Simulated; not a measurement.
## HfN under changes of volume

One of the cells (11.518 Å³/atom); the others are scaled copies at fixed shape and fractional positions:

```
CELL_PARAMETERS angstrom
3.13391 0.00000 0.00000
-1.56695 2.71404 0.00000
0.00000 0.00000 5.41677
ATOMIC_POSITIONS crystal
Hf 0.33333 0.66667 0.25000
Hf 0.66667 0.33333 0.75000
N 0.00000 0.00000 0.50000
N 0.00000 0.00000 0.00000
```

The cell comes from a database or a generator and needn't be the stable form of this composition.

```yaml
Program: an electronic-structure code
Functional: r2SCAN
Potentials_or_basis: all-electron LAPW, scalar-relativistic
Cutoff: 316 eV (chosen from the basis error)
Basis_error_allowed: 0.002 eV/atom
k_mesh: 10 × 10 × 5
Occupations: fermi-dirac, width 0.05 eV
Spin: no spin polarisation
```

| volume (Å³/atom) | energy over the lowest point (meV/atom) | pressure (GPa) |
| --- | --- | --- |
| 10.827 | 50.39 | 22.3 |
| 11.057 | 23.86 | 14.9 |
| 11.288 | 7.40 | 8.2 |
| 11.518 | 0.00 | 2.2 |
| 11.749 | 0.82 | -3.2 |
| 11.979 | 9.03 | -8.1 |
| 12.209 | ? | ? |

Question: What does the run at 12.209 Å³/atom give?

Answer: Energy over the lowest point 23.92 meV/atom; pressure -12.5 GPa.

Worked out: A Birch-Murnaghan fit of order 3 (a polynomial in V^(-2/3)) to the other rows has its minimum at 11.61 Å³/atom with B0 = V·E''(V) = 275 GPa and B' = 4.2 at fixed shape and positions, which overstates the stiffness. It gives 23.88 meV/atom at 12.209 Å³/atom, against the run's 23.92, and -dE/dV = -12.5 GPa, against -12.5.

Energies are extrapolated to zero smearing.

Timing: 7 timed runs behind this (r2SCAN single point; inputs of 4 atoms) needed 27 to 28 s of wall time each (median 28 s), on 2 threads of Arm Neoverse V1. Launch command: `dft run input.yaml --threads 2 --pin off --max-ram 8192MiB --backend cpu --events-out ev --progress --plain --runs-dir out`. The hosts were shared, so the times are rough. The program was a development build.
